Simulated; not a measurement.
# CuCl2 (I4/mmm): band structure with PBEsol

Aim: the band structure of CuCl2 with PBEsol.

Program: an electronic-structure code. These are calculated values, not measurements. Logs are shortened: lines on timing, memory, paths and dates and some standing lists are left out, and cuts for length are marked.

**1. Starting point**

It takes space group I4/mmm (No. 139, tetragonal). The conventional cell has a = 4.510 Å, b = 4.510 Å, c = 13.720 Å, α = 90.00°, β = 90.00°, γ = 90.00°. Cu (site symmetry 4/mmm) has 4 Cl at 2.25 Å as nearest neighbours. Cl (site symmetry mmm) is surrounded by 2 Cu at 2.25 Å.

Measurements of this composition are mostly on another form, of space group No. 12.

**2. Band structure, PBEsol**

File input.yaml:

```yaml
crystal:
  lattice:
    - [-2.254859, 2.254859, 6.859903]
    - [2.254859, -2.254859, 6.859903]
    - [2.254859, 2.254859, -6.859903]
  atoms:
    - { symbol: Cu, position: [0.0, 0.0, 0.0] }
    - { symbol: Cl, position: [0.0, 0.5, 0.5] }
    - { symbol: Cl, position: [0.5, 0.0, 0.5] }
hamiltonian:
  xc: pbesol
  pseudopotentials: { kind: paw }
kpoints:
  mp_grid: { grid: [8, 8, 8] }
  band_path:
    path:
      - [[0.0, 0.0, 0.0], [-0.5, 0.5, 0.0], [-0.5, 0.5, -0.0540222707], [-0.2770111353, 0.2770111353, -0.2770111353], [0.0, 0.0, 0.0], [0.5, 0.5, -0.5], [0.2770111353, 0.7229888647, -0.7229888647], [0.0, 0.5, -0.5], [-0.25, 0.75, -0.25], [0.0540222707, 0.9459777293, -0.5], [0.5, 0.5, -0.5]]
      - [[-0.5, 0.5, 0.0], [-0.25, 0.75, -0.25]]
    npoints: 14
scf:
  occupations: { method: fermi_dirac, width: 0.05 }
  n_extra_bands: 7
output:
  forces: true
  stress: true
  eigenvalues: true
  fatbands: true
```

Potentials or basis: built-in PAW.

Launch:

```
$ dft run input.yaml --threads 2 --pin off --max-ram 5632MiB --backend cpu --events-out ev --progress --plain --runs-dir out
```

The log of the run:

```text
Warning: RAYON_NUM_THREADS=2 ignored (pool sized by the plan → 2); use --threads N
basis.fft_grid_basis auto: the FFT boxes are laid along the combinations [[1, 0, 1], [0, 1, 1], [0, 0, 1]] of the cell's own vectors, 4.510, 4.510 and 7.565 Å long. The dense box has 32×32×54 points. Along the cell's own vectors, as sized, it would have 54×54×54, 2.85 times as many. Of the 16 symmetry operations that the crystal satisfies within crystal.symmetry.tolerance (time reversal apart; of a slab, those that keep its plane) the dense box along the cell's own vectors carries 16, and the one as laid loses 12 of those. basis.fft_grid_basis: typed keeps the cell's own vectors: state it where this run's energies or levels are differenced outside the engine with another run's, or held beside a run that keeps those vectors.
scf.n_extra_bands = 7 over 17 filled bands (N_el = 33.0): the run solves 24 bands
Engine: dft, aarch64-unknown-linux-gnu
Pseudopotentials: kind: paw
Pseudopotential: Cu, paw, valence charge 19, recommended cutoff 420 eV (normal), Cu.paw
Pseudopotential: Cl, paw, valence charge 7, recommended cutoff 420 eV (normal), Cl.paw
Functional definition: PBEsol
  exchange = pbesol_x
  correlation = pbesol_c
Crystal: 3 atoms, lattice volume = 139.514 Å³
Basis set: ecut = 420 eV, 2759 PW (Γ), FFT grids on a1+a3, a2+a3, a3, exchange–correlation on 64×64×108 points (8 copies of the dense FFT grid, shifted against one another)
Bands: 24, of which v1, the nominal top of the filled ones, is band 17 counted from 1 (16 counted from 0)
Symmetry: 16 space group operations
Space group: I4/mmm (ITA 139), of the structure as read, at distance tolerance 5.2e-5 Å
k-points: 59 of 512
Non-local potential: Cu, projectors of the file, l = 0: 3, l = 1: 2, l = 2: 3, l = 3: 1
Non-local potential: Cl, projectors of the file, l = 0: 2, l = 1: 2, l = 2: 2
PAW form: soft (Blöchl's): semilocal exchange-correlation on the pseudo side does not see the compensation charge
PAW frozen core: Cu, regenerated for the run's functional, and the local potential with it (the file was generated under x = pbe(κ = 0.804, μ = 0.2195149727645171), c = pbe(β = 0.06672455060314922))
PAW frozen core: Cl, regenerated for the run's functional, and the local potential with it (the file was generated under x = pbe(κ = 0.804, μ = 0.2195149727645171), c = pbe(β = 0.06672455060314922))
PAW one-centre angular grid: Cu, 590 points (default); XC on 64 Gauss nodes
PAW one-centre angular grid: Cl, 110 points (default); XC on 64 Gauss nodes
Initial density: superposition of atomic densities (neutral atoms: chi_scale 0, normalization atom), corrected by the library's trained network
Initial wavefunctions: pseudopotential atomic-orbital guess
Functional: x = pbesol(κ = 0.804, μ = 0.12345679012345678), c = pbesol(β = 0.046)
SCF iter   1: F=—  HF=-8711.203475 eV  |F-HF|=—  |Δ(HF+E_count)|=         —  Δρ=7.13e-3  dr2=8.65e-2  ethr=1.77e-3  ⟨swp⟩=6.5  Hψ=7556  notcnv=0  defer=19
preconditioner: auto → LDOS  [insulator: Δε(μ)=0.164 eV  Ē_g=11.872 eV  σ=0.050 eV  W_gap=0.53  n_scr=24 (ndim 8)  ℏωp=15.7 eV  f_vac=0.524  D(μ)=1.05/eV (n_scr^D=2)  ε∞_Penn≈2.8  β→1.0]
SCF iter   2: F=—  HF=-8711.186254 eV  |F-HF|=—  |Δ(HF+E_count)|=   1.72e-2  Δρ=4.57e-3  dr2=3.42e-2  ethr=2.62e-4  ⟨swp⟩=3.1  Hψ=2896  notcnv=0  defer=158
SCF iter   3: F=—  HF=-8711.185560 eV  |F-HF|=—  |Δ(HF+E_count)|=   6.94e-4  Δρ=8.48e-4  dr2=7.81e-4  ethr=1.04e-4  ⟨swp⟩=2.8  Hψ=2142  notcnv=0  defer=158
SCF iter   4: F=—  HF=-8711.185572 eV  |F-HF|=—  |Δ(HF+E_count)|=   1.17e-5  Δρ=7.36e-4  dr2=4.51e-4  ethr=2.37e-6  ⟨swp⟩=2.2  Hψ=2058  notcnv=0  defer=158
SCF iter   5: F=—  HF=-8711.185504 eV  |F-HF|=—  |Δ(HF+E_count)|=   6.77e-5  Δρ=3.84e-4  dr2=1.34e-4  ethr=1.37e-6  ⟨swp⟩=2.7  Hψ=1675  notcnv=0  defer=158
SCF iter   6: F=—  HF=-8711.185486 eV  |F-HF|=—  |Δ(HF+E_count)|=   1.84e-5  Δρ=9.88e-5  dr2=9.80e-6  ethr=4.06e-7  ⟨swp⟩=2.5  Hψ=1646  notcnv=0  defer=158
SCF iter   7: F=—  HF=-8711.185487 eV  |F-HF|=—  |Δ(HF+E_count)|=   1.60e-6  Δρ=4.06e-6  dr2=2.01e-8  ethr=3.03e-10  ⟨swp⟩=9.3  Hψ=8120  notcnv=0
SCF iter   8: F=-8711.185487 eV  HF=-8711.185487 eV  |F-HF|=2.20e-10  |Δ(HF+E_count)|=   4.24e-9  Δρ=3.09e-7  dr2=8.34e-11  ethr=6.09e-11  ⟨swp⟩=2.9  Hψ=5179  notcnv=0
SCF 1 converged in 8 iterations: F = -8711.185487 eV  dr2 = 8.34e-11
NSCF: frozen V_eff on 156 k-points
SCF converged after 8 iterations
Free energy (F): -8711.185487 eV
Harris-Foulkes:  -8711.185487 eV  (|F-HF|=2.20e-10)
Internal energy: -8711.169201 eV  (E = F + TS)
E sigma→0 (E₀):  -8711.177344 eV
Entropy (-TS):   -0.016286 eV (-5.429 meV/atom)
Fermi energy:    -1.910572 eV
--- Per-component energies (eV) ---
  E_band       = -795.658984
  E_kinetic    = 617.996216
  E_local      = -9459.838184  (includes V_loc(G=0)·N_el)
  E_nonlocal   = 456.365005
  E_hartree    = 4197.784278
  E_xc         = -297.025873
  E_vxc        = -352.845737  (∫ρ·V_xc dr)
  E_paw        = -2914.828746  (= ΣΔE_a)
  E_vpaw       = -452.905301  (= ΣTr[D̂ρ^β])
  E_aug_tail   = 0.000439  (compensation charges beyond the density's cutoff)
  E_ewald      = -1311.985403
  E_core_change = 0.363066  (= ΣΔE_core)
  E_smearing   = -0.016286  (= −TS)
  E_closure    = -0.000000  (closes the sum)
  Σ components = -8711.185487   (vs F -8711.185487, Δ=0.00e0)
--- Forces (eV/Å), atoms counted from 1 ---
  atom   1  Cu     0.00000000     0.00000000     0.00000000
  atom   2  Cl     0.00000000     0.00000000     0.00000000
  atom   3  Cl     0.00000000     0.00000000     0.00000000
  max |Σ_I F_I| component: 2.92e-29 eV/Å
--- Stress (GPa, compression-positive) ---
       -1.358140      -0.000000       0.000000
       -0.000000      -1.358140      -0.000000
        0.000000       0.000000      -0.008273
  P = ⅓ Tr σ = -0.9082 GPa (-9.082 kbar)
--- Band table (eV; the first three rows and the last of 59) ---
  k-point 0: bands = ["-113.1209", "-70.8475", "-70.8475", "-70.2892", "-16.5181", "-15.3628", "-5.7484", "-5.7484", "-4.2444", "-3.8661", "-3.5590", "-3.4254", "-3.4254", "-3.2057", "-2.8777", "-2.5774", "-2.5774", "1.1995", "3.9820", "6.0681", "6.9780", "8.2542", "8.2542", "8.4120"]
  k-point 1: bands = ["-113.1209", "-70.8475", "-70.8475", "-70.2892", "-16.4231", "-15.4277", "-6.0942", "-5.8072", "-4.2856", "-4.1585", "-3.6702", "-3.3570", "-3.2546", "-3.1727", "-2.7467", "-2.6775", "-2.2556", "1.8712", "4.2477", "5.6241", "7.4016", "7.6782", "8.4118", "8.7303"]
  k-point 2: bands = ["-113.1208", "-70.8476", "-70.8476", "-70.2892", "-16.1768", "-15.5774", "-6.8640", "-5.9701", "-4.9413", "-4.3458", "-4.0322", "-3.0660", "-2.8492", "-2.8013", "-2.7176", "-2.4204", "-1.4846", "3.2897", "4.6335", "5.0518", "7.2271", "8.0473", "8.4800", "9.0647"]
  k-point 58: bands = ["-113.1208", "-70.8475", "-70.8475", "-70.2892", "-16.5180", "-15.3629", "-5.7487", "-5.7487", "-4.2618", "-3.8661", "-3.5590", "-3.4252", "-3.4252", "-3.2030", "-2.8751", "-2.5774", "-2.5774", "1.2603", "4.3338", "5.4302", "7.7255", "8.0167", "8.4155", "8.4957"]
```

It took 15 s on 2 threads of Arm Neoverse V1, shared host; peak memory 0.51 GiB.

Results:

* Free energy: -8711.1855 eV
* Pressure: -0.9 GPa
* Band gap on the k mesh: none (metal or under the smearing width)

Levels at the corners of the path, in eV from the Fermi level:
```
point  band 12  band 13  band 14  band 15  band 16  band 17  band 18  band 19  band 20  band 21
    Γ    -1.51    -1.51    -1.30    -0.97    -0.67    -0.67     3.11     5.89     7.98     8.89
    X    -1.09    -0.79    -0.29    -0.29     0.23     1.97     5.29     8.21     8.41     8.44
    Y    -1.09    -0.80    -0.33    -0.30     0.17     1.84     5.36     7.89     8.36     8.39
    S    -1.65    -1.51    -1.35    -0.57    -0.41    -0.33     6.45     6.46     8.07     8.41
    Γ    -1.51    -1.51    -1.30    -0.97    -0.67    -0.67     3.11     5.89     7.98     8.89
    Z    -1.51    -1.51    -1.29    -0.96    -0.67    -0.67     3.17     6.24     7.34     9.64
   S1    -1.65    -1.51    -1.35    -0.57    -0.41    -0.33     6.45     6.46     8.07     8.41
    N    -1.66    -1.51    -1.35    -0.56    -0.41    -0.31     6.49     6.55     8.13     8.19
    P    -1.09    -0.79    -0.29    -0.29     0.23     1.97     5.29     8.21     8.33     8.33
   Y1    -1.09    -0.80    -0.33    -0.30     0.17     1.84     5.36     7.89     8.36     8.39
    Z    -1.51    -1.51    -1.29    -0.96    -0.67    -0.67     3.17     6.24     7.34     9.64
    X    -1.09    -0.79    -0.29    -0.29     0.23     1.97     5.29     8.21     8.41     8.44
    P    -1.09    -0.79    -0.29    -0.29     0.23     1.97     5.29     8.21     8.33     8.33
```

Caveat: an odd number of electrons without spin polarisation forces a metal; a magnetic or distorted state may lie lower; the run has no spin polarisation; semilocal functionals often make such compounds metallic where correlation or magnetic order opens a gap, which also shifts bond lengths; the PAW data sets come from PBE, with cores solved anew for the run's functional, which leaves a small shift of forces and pressure.

**3. For comparison**

An earlier run on the cell as given: functional PBEsol; potentials or basis built-in PAW; cutoff 420 eV (not typed: the program's choice for these potentials); k mesh 8 × 8 × 8; occupations fermi-dirac, width 0.05 eV; no spin polarisation.

- Pressure: -0.9 GPa
- Band gap on the k mesh: none (metal or under the smearing width)
